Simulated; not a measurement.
# TeAs under changes of volume

One of the cells (26.136 Å³/atom); the others are scaled copies at fixed shape and fractional positions:

```xyz
2
Lattice="0.0000 2.9677 2.9677 2.9677 0.0000 2.9677 2.9677 2.9677 0.0000" Properties=species:S:1:pos:R:3 pbc="T T T"
Te    2.9677    2.9677    2.9677
As    0.0000    0.0000    0.0000
```

The cell comes from a database or a generator and needn't be the stable form of this composition.

| Property | Result |
| --- | --- |
| Program | unnamed code |
| Functional | PBE0 |
| Potentials or basis | built-in PAW |
| Cutoff | 420 eV (not typed: the program's choice for these potentials) |
| k mesh | 4 × 4 × 4 |
| Occupations | fermi-dirac, width 0.05 eV |
| Spin | no spin polarisation |

```csv
volume (Å³/atom),energy over the lowest point (meV/atom),pressure (GPa)
24.568,3.29,1.7
25.091,0.00,0.1
25.614,2.07,-1.4
26.136,?,?
26.659,19.76,-3.9
27.182,34.37,-5.0
27.705,52.27,-6.0
```

Q: What does the run at 26.136 Å³/atom give?

A: Energy over the lowest point 8.82 meV/atom; pressure -2.7 GPa.

Worked out: A Birch-Murnaghan fit of order 3 (a polynomial in V^(-2/3)) to the other rows has its minimum at 25.14 Å³/atom with B0 = V·E''(V) = 78 GPa and B' = 4.9. It gives 8.82 meV/atom at 26.136 Å³/atom, against the run's 8.82, and -dE/dV = -2.7 GPa, against -2.7.

Energies are extrapolated to zero smearing.

Caveats: all runs use coarse meshes; the PAW data sets come from PBE, with cores solved anew for the run's functional, which leaves a small shift of forces and pressure; the thresholds are loose for stress.

Timing: 7 timed runs behind this (PBE0 single point; inputs of 2 atoms) needed 13 to 19 s of wall time each (median 17 s), on 2 threads of AMD EPYC 7R43 (Zen 3). Launch command: `dft run input.yaml --threads 2 --pin off --max-ram 5632MiB --backend cpu --events-out ev --progress --plain --runs-dir out`. The hosts were shared, and the program was a development build.
